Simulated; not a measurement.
# MoS₂: a line through an energy map, part 2 of 3

One line of a two-coordinate grid on MoS₂ (R-3m, No. 166; 9 atoms in the cell): slide along a1 + a2 (5.429 Å) is varied, at opening across the cut = 0.7 Å.

DFT PBE+D3(BJ), scalar-relativistic, plane waves, PAW. The steps go on from the part before.

## Step 6: The run at (0.250, 0.7 Å)

The COD entry's cell or inner coordinates are ideal or old and differ from later refinements, so a difference from it is no clean test against experiment.

input.yaml reads:

```yaml
crystal:
  lattice:
    - [-3.1342314962, 0.0, 0.0]
    - [-1.5671157481, -2.7143240971, 0.0]
    - [-1.1753368111, -0.6785810243, 18.5649660053]
  atoms:
    - { symbol: Mo, position: [0.62656705, 0.62656705, 0.1603984668] }
    - { symbol: Mo, position: [0.7995179547, -0.2004820453, 0.8019281811] }
    - { symbol: Mo, position: [0.2130425023, 0.2130425023, 0.4811633239] }
    - { symbol: S, position: [0.4446042559, 0.4446042559, 0.8882496431] }
    - { symbol: S, position: [0.8581288035, -0.1418711965, 0.5674847859] }
    - { symbol: S, position: [0.2716533511, 0.2716533511, 0.2467199288] }
    - { symbol: S, position: [0.5679562012, 0.5679562012, 0.394841862] }
    - { symbol: S, position: [0.9814807488, -0.0185192512, 0.0740770048] }
    - { symbol: S, position: [0.1544316536, 0.1544316536, 0.7156067191] }
basis:
  ecutwfc: 420
kpoints:
  mp_grid: { grid: [14, 14, 3] }
hamiltonian:
  xc: pbe
  pseudopotentials: { kind: paw, paw: { folder: soft_1 } }
  dispersion: d3bj
scf:
  occupations: { method: gaussian, width: 0.15 }
output:
  forces: true
  stress: true
  eigenvalues: true
```

The run is started by

```console
$ dft run input.yaml --threads 4 --pin off --max-ram 8192MiB --backend cpu --events-out ev --progress --plain --runs-dir out
```

Standard output, cut to the lines that bear on the results:

```text
Warning: RAYON_NUM_THREADS=4 ignored (pool sized by the plan → 4); use --threads N
[...]
Pseudopotentials: kind: paw
Pseudopotential: Mo, paw, valence charge 14, recommended cutoff 420 eV (normal), <dir>
Pseudopotential: S, paw, valence charge 6, recommended cutoff 420 eV (normal), <dir>
Functional definition: PBE
[...]
Crystal: 9 atoms, lattice volume = 157.938 Å³
[...]
  atom   5  S      0.00010979     0.00006339     0.00606324
  atom   6  S     -0.00012852    -0.00007420     0.02924135
  atom   7  S     -0.00010979    -0.00006339    -0.00606324
  atom   8  S     -0.00151367    -0.00087392    -0.11162002
[...]
--- Stress (GPa, compression-positive) ---
        0.051371      -0.017637      -0.001182
       -0.017637       0.071736      -0.000682
       -0.001182      -0.000682      -0.440716
  P = ⅓ Tr σ = -0.1059 GPa (-1.059 kbar)
--- Band table (eV; the first three rows and the last of 162) ---
[...]
```

Wall time 10 s (4 threads of Intel Xeon 6975P-C (Granite Rapids), shared host); peak memory 1.1 GiB.

On the map this point reads 0.168 J/m².

## Step 7: The run at (0.333, 0.7 Å)

input.yaml reads:

```yaml
crystal:
  lattice:
    - [-3.1342314962, 0.0, 0.0]
    - [-1.5671157481, -2.7143240971, 0.0]
    - [-1.5671157481, -0.904774699, 18.5649660053]
  atoms:
    - { symbol: Mo, position: [0.6132005111, 0.6132005111, 0.1603984668] }
    - { symbol: Mo, position: [0.7326906063, -0.2673093937, 0.8019281811] }
    - { symbol: Mo, position: [0.1729455587, 0.1729455587, 0.4811633239] }
    - { symbol: S, position: [0.3705834523, 0.3705834523, 0.8882496431] }
    - { symbol: S, position: [0.8108384047, -0.1891615953, 0.5674847859] }
    - { symbol: S, position: [0.2510933571, 0.2510933571, 0.2467199288] }
    - { symbol: S, position: [0.5350527127, 0.5350527127, 0.394841862] }
    - { symbol: S, position: [0.9753076651, -0.0246923349, 0.0740770048] }
    - { symbol: S, position: [0.0947977603, 0.0947977603, 0.7156067191] }
basis:
  ecutwfc: 420
kpoints:
  mp_grid: { grid: [14, 14, 3] }
hamiltonian:
  xc: pbe
  pseudopotentials: { kind: paw, paw: { folder: soft_1 } }
  dispersion: d3bj
scf:
  occupations: { method: gaussian, width: 0.15 }
output:
  forces: true
  stress: true
  eigenvalues: true
```

The run is started by

```console
$ dft run input.yaml --threads 4 --pin off --max-ram 8192MiB --backend cpu --events-out ev --progress --plain --runs-dir out
```

Standard output, cut to the lines that bear on the results:

```text
[...]
SCF converged after 11 iterations
Free energy (F): -20289.821846 eV
[...]
E sigma→0 (E₀):  -20289.807461 eV
Entropy (-TS):   -0.028771 eV (-3.197 meV/atom)
Fermi energy:    11.352907 eV
[...]
--- Forces (eV/Å), atoms counted from 1 ---
  atom   1  Mo    -0.00000545    -0.00000315    -0.04815535
  atom   2  Mo     0.00000545     0.00000315     0.04815535
  atom   3  Mo     0.00000000     0.00000000     0.00000000
[...]
  atom   5  S     -0.00000023    -0.00000013     0.00611870
  atom   6  S      0.00000499     0.00000288     0.02970255
  atom   7  S      0.00000023     0.00000013    -0.00611870
  atom   8  S      0.00000121     0.00000070    -0.11309978
[...]
--- Stress (GPa, compression-positive) ---
        0.067053      -0.000018       0.000029
       -0.000018       0.067074       0.000017
        0.000029       0.000017      -0.456689
  P = ⅓ Tr σ = -0.1075 GPa (-1.075 kbar)
--- Band table (eV; the first three rows and the last of 162) ---
[...]
```

It took 13 s on 4 threads of Intel Xeon 6975P-C (Granite Rapids), shared host; peak memory 1.1 GiB.

That is 0.167 J/m² from the zero.

## Step 8: Grid point (0.417, 0.7 Å)

input.yaml reads:

```yaml
crystal:
  lattice:
    - [-3.1342314962, 0.0, 0.0]
    - [-1.5671157481, -2.7143240971, 0.0]
    - [-1.9588946851, -1.1309683738, 18.5649660053]
  atoms:
    - { symbol: Mo, position: [0.5998339722, 0.5998339722, 0.1603984668] }
    - { symbol: Mo, position: [0.6658632579, -0.3341367421, 0.8019281811] }
    - { symbol: Mo, position: [0.132848615, 0.132848615, 0.4811633239] }
    - { symbol: S, position: [0.2965626487, 0.2965626487, 0.8882496431] }
    - { symbol: S, position: [0.7635480059, -0.2364519941, 0.5674847859] }
    - { symbol: S, position: [0.230533363, 0.230533363, 0.2467199288] }
    - { symbol: S, position: [0.5021492242, 0.5021492242, 0.394841862] }
    - { symbol: S, position: [0.9691345813, -0.0308654187, 0.0740770048] }
    - { symbol: S, position: [0.035163867, 0.035163867, 0.7156067191] }
basis:
  ecutwfc: 420
kpoints:
  mp_grid: { grid: [14, 14, 3] }
hamiltonian:
  xc: pbe
  pseudopotentials: { kind: paw, paw: { folder: soft_1 } }
  dispersion: d3bj
scf:
  occupations: { method: gaussian, width: 0.15 }
output:
  forces: true
  stress: true
  eigenvalues: true
  write_density: true
  write_potential: true
  elf: true
  volumetric_format: npy
```

The run is started by

```console
$ dft run input.yaml --threads 4 --pin off --max-ram 8192MiB --backend cpu --events-out ev --progress --plain --runs-dir out
```

Standard output, cut to the lines that bear on the results:

```text
[...]
SCF converged after 8 iterations
Free energy (F): -20289.819071 eV
[...]
E sigma→0 (E₀):  -20289.804656 eV
Entropy (-TS):   -0.028830 eV (-3.203 meV/atom)
Fermi energy:    11.353382 eV
[...]
--- Forces (eV/Å), atoms counted from 1 ---
  atom   1  Mo     0.00508561     0.00293618    -0.04637575
  atom   2  Mo    -0.00508561    -0.00293618     0.04637575
  atom   3  Mo     0.00000000     0.00000000     0.00000000
[...]
  atom   5  S     -0.00021354    -0.00012329     0.00606013
  atom   6  S     -0.00032917    -0.00019005     0.02959850
  atom   7  S      0.00021354     0.00012329    -0.00606013
  atom   8  S      0.00713582     0.00411987    -0.10516366
[...]
--- Stress (GPa, compression-positive) ---
        0.079637       0.025941       0.055820
        0.025941       0.049683       0.032228
        0.055820       0.032228      -0.418015
  P = ⅓ Tr σ = -0.0962 GPa (-0.962 kbar)
--- Band table (eV; the first three rows and the last of 162) ---
[...]
```

It took 15 s on 4 threads of Intel Xeon 6975P-C (Granite Rapids), shared host; peak memory 1.1 GiB.

Axes a, b and c in the maps are those of this run's conventional cell (a, b, c = 5.429, 3.134, 18.702 Å).

Density in a lattice plane of the grid's cell (edges 5.43 and 18.70 Å, at 0.000 of the third edge), which holds Mo and S.

Ten even steps from ' ' (0.01 e/Å³) to '@' (7.03 e/Å³):
```
            
        ....
    ..  ..  
  ..@@..    
..  ..      
..        ..
            
  ....      
  ....      
::        %%
..        ++
        ..  
      ..    
            
        ....
    ....    
    %%++    
....        
..          
            
```
Columns run along the first of these edges and rows up along the second, over one cell in 6 and 20 even steps from the bottom left corner. Atoms in the plane (fractional): Mo at (0.40, 0.16), Mo at (0.33, 0.80), Mo at (0.87, 0.48), S at (0.70, 0.89), S at (0.24, 0.57), S at (0.77, 0.25), S at (0.50, 0.39), S at (0.03, 0.07), S at (0.96, 0.72).

ELF in the same plane.

Ten even steps from '0' (0.01) to '9' (0.93):
```
000198
011728
014377
333323
643107
361008
701005
199100
447111
544217
314737
108081
008940
200079
401272
214477
327712
582205
690007
820001
```
Columns run along the first of these edges and rows up along the second, over one cell in 6 and 20 even steps from the bottom left corner. Atoms in the plane (fractional): Mo at (0.40, 0.16), Mo at (0.33, 0.80), Mo at (0.87, 0.48), S at (0.70, 0.89), S at (0.24, 0.57), S at (0.77, 0.25), S at (0.50, 0.39), S at (0.03, 0.07), S at (0.96, 0.72).

Both are smooth fields of the valence electrons: close to the nuclei they are not physical.

Outside the cores ELF peaks at 0.95 beside S, off the lines to its neighbours, 0.9 Å from S; 0.94 in the shell around S, 0.8 Å from S; 0.86 on the S–Mo line, 0.8 Å from S.

Energy on the map's scale: 0.172 J/m².

## Step 9: Grid point (0.500, 0.7 Å)

input.yaml reads:

```yaml
crystal:
  lattice:
    - [-3.1342314962, 0.0, 0.0]
    - [-1.5671157481, -2.7143240971, 0.0]
    - [-2.3506736222, -1.3571620485, 18.5649660053]
  atoms:
    - { symbol: Mo, position: [0.5864674333, 0.5864674333, 0.1603984668] }
    - { symbol: Mo, position: [0.5990359095, -0.4009640905, 0.8019281811] }
    - { symbol: Mo, position: [0.0927516714, 0.0927516714, 0.4811633239] }
    - { symbol: S, position: [0.2225418451, 0.2225418451, 0.8882496431] }
    - { symbol: S, position: [0.716257607, -0.283742393, 0.5674847859] }
    - { symbol: S, position: [0.2099733689, 0.2099733689, 0.2467199288] }
    - { symbol: S, position: [0.4692457357, 0.4692457357, 0.394841862] }
    - { symbol: S, position: [0.9629614976, -0.0370385024, 0.0740770048] }
    - { symbol: S, position: [-0.0244700262, -0.0244700262, 0.7156067191] }
basis:
  ecutwfc: 420
kpoints:
  mp_grid: { grid: [14, 14, 3] }
hamiltonian:
  xc: pbe
  pseudopotentials: { kind: paw, paw: { folder: soft_1 } }
  dispersion: d3bj
scf:
  occupations: { method: gaussian, width: 0.15 }
output:
  forces: true
  stress: true
  eigenvalues: true
```

The run is started by

```console
$ dft run input.yaml --threads 4 --pin off --max-ram 8192MiB --backend cpu --events-out ev --progress --plain --runs-dir out
```

Standard output, cut to the lines that bear on the results:

```text
[...]
SCF converged after 9 iterations
Free energy (F): -20289.809341 eV
[...]
E sigma→0 (E₀):  -20289.794783 eV
Entropy (-TS):   -0.029115 eV (-3.235 meV/atom)
Fermi energy:    11.355653 eV
[...]
--- Forces (eV/Å), atoms counted from 1 ---
  atom   1  Mo     0.01102923     0.00636773    -0.04299981
  atom   2  Mo    -0.01102923    -0.00636773     0.04299981
  atom   3  Mo    -0.00000000    -0.00000000     0.00000000
[...]
  atom   5  S     -0.00036421    -0.00021028     0.00606704
  atom   6  S     -0.00083512    -0.00048215     0.03005625
  atom   7  S      0.00036421     0.00021028    -0.00606704
  atom   8  S      0.01371440     0.00791801    -0.07589757
[...]
--- Stress (GPa, compression-positive) ---
        0.086056       0.039269       0.113694
        0.039269       0.040712       0.065641
        0.113694       0.065641      -0.288599
  P = ⅓ Tr σ = -0.0539 GPa (-0.539 kbar)
--- Band table (eV; the first three rows and the last of 162) ---
[...]
```

It took 12 s on 4 threads of Intel Xeon 6975P-C (Granite Rapids), shared host; peak memory 1.1 GiB.

On the map this point reads 0.190 J/m².

## Step 10: Changed: ecutwfc 44.1 Ry, mp_grid.grid [11, 11, 2]

Edit input.yaml of step 9 so:

```diff
@@ -16,5 +16,5 @@
 basis:
-  ecutwfc: 420
+  ecutwfc: "44.1 Ry"
 kpoints:
-  mp_grid: { grid: [14, 14, 3] }
+  mp_grid: { grid: [11, 11, 2] }
 hamiltonian:
@@ -27,3 +27,3 @@
   forces: true
+  eigenvalues: true
   stress: true
-  eigenvalues: true
```

The run is started by

```console
$ dft run input.yaml --threads 4 --pin off --max-ram 8192MiB --backend cpu --events-out ev --progress --plain --runs-dir out
```

Standard output, cut to the lines that bear on the results:

```text
Warning: RAYON_NUM_THREADS=4 ignored (pool sized by the plan → 4); use --threads N
[...]
Pseudopotentials: kind: paw
Pseudopotential: Mo, paw, valence charge 14, recommended cutoff 420 eV (normal), <dir>
Pseudopotential: S, paw, valence charge 6, recommended cutoff 420 eV (normal), <dir>
Functional definition: PBE
[...]
Crystal: 9 atoms, lattice volume = 157.938 Å³
[...]
  atom   5  S      0.00027633     0.00015954     0.00665815
  atom   6  S     -0.00012273    -0.00007086     0.03357321
  atom   7  S     -0.00027633    -0.00015954    -0.00665815
  atom   8  S      0.01213563     0.00700651    -0.07135418
[...]
--- Stress (GPa, compression-positive) ---
        0.156539       0.042648       0.124565
        0.042648       0.107293       0.071918
        0.124565       0.071918      -0.378155
  P = ⅓ Tr σ = -0.0381 GPa (-0.381 kbar)
--- Band table (eV; the first three rows and the last of 72) ---
[...]
```

It took 8.8 s on 4 threads of Intel Xeon 6975P-C (Granite Rapids), shared host; peak memory 1 GiB.

| run | ending | energy change | pressure (GPa) | gap (eV) | force (eV/Å) | cycles | time |
| --- | --- | --- | --- | --- | --- | --- | --- |
| step 9 | converged | 0 | -0.1 | 0.00 | 0.08 | 9 | 12 s |
| variant | converged | -0.1 meV/atom | 0.0 | 0.00 | 0.07 | 8 | 8.8 s |

Changing the cutoff and k-point mesh hardly moves the energy: -0.1 meV/atom.

## Step 11: The run at (0.583, 0.7 Å)

input.yaml reads:

```yaml
crystal:
  lattice:
    - [-3.1342314962, 0.0, 0.0]
    - [-1.5671157481, -2.7143240971, 0.0]
    - [-2.7424525592, -1.5833557233, 18.5649660053]
  atoms:
    - { symbol: Mo, position: [0.5731008944, 0.5731008944, 0.1603984668] }
    - { symbol: Mo, position: [0.532208561, -0.467791439, 0.8019281811] }
    - { symbol: Mo, position: [0.0526547277, 0.0526547277, 0.4811633239] }
    - { symbol: S, position: [0.1485210416, 0.1485210416, 0.8882496431] }
    - { symbol: S, position: [0.6689672082, -0.3310327918, 0.5674847859] }
    - { symbol: S, position: [0.1894133749, 0.1894133749, 0.2467199288] }
    - { symbol: S, position: [0.4363422472, 0.4363422472, 0.394841862] }
    - { symbol: S, position: [0.9567884138, -0.0432115862, 0.0740770048] }
    - { symbol: S, position: [-0.0841039195, -0.0841039195, 0.7156067191] }
basis:
  ecutwfc: 420
kpoints:
  mp_grid: { grid: [14, 14, 3] }
hamiltonian:
  xc: pbe
  pseudopotentials: { kind: paw, paw: { folder: soft_1 } }
  dispersion: d3bj
scf:
  occupations: { method: gaussian, width: 0.15 }
output:
  forces: true
  stress: true
  eigenvalues: true
```

The run is started by

```console
$ dft run input.yaml --threads 4 --pin off --max-ram 8192MiB --backend cpu --events-out ev --progress --plain --runs-dir out
```

Standard output, cut to the lines that bear on the results:

```text
[...]
SCF converged after 9 iterations
Free energy (F): -20289.796787 eV
[...]
E sigma→0 (E₀):  -20289.782023 eV
Entropy (-TS):   -0.029529 eV (-3.281 meV/atom)
Fermi energy:    11.358830 eV
[...]
--- Forces (eV/Å), atoms counted from 1 ---
  atom   1  Mo     0.01011982     0.00584268    -0.04065509
  atom   2  Mo    -0.01011982    -0.00584268     0.04065509
  atom   3  Mo     0.00000000    -0.00000000     0.00000000
[...]
  atom   5  S     -0.00027967    -0.00016147     0.00607595
  atom   6  S     -0.00083835    -0.00048402     0.03128963
  atom   7  S      0.00027967     0.00016147    -0.00607595
  atom   8  S      0.01146350     0.00661846    -0.03665708
[...]
--- Stress (GPa, compression-positive) ---
        0.081687       0.027294       0.099601
        0.027294       0.050171       0.057505
        0.099601       0.057505      -0.124900
  P = ⅓ Tr σ = 0.0023 GPa (0.023 kbar)
--- Band table (eV; the first three rows and the last of 162) ---
[...]
```

Wall time 11 s (4 threads of Intel Xeon 6975P-C (Granite Rapids), shared host); peak memory 1.1 GiB.

That is 0.214 J/m² from the zero.

[end of part 2 of 3]
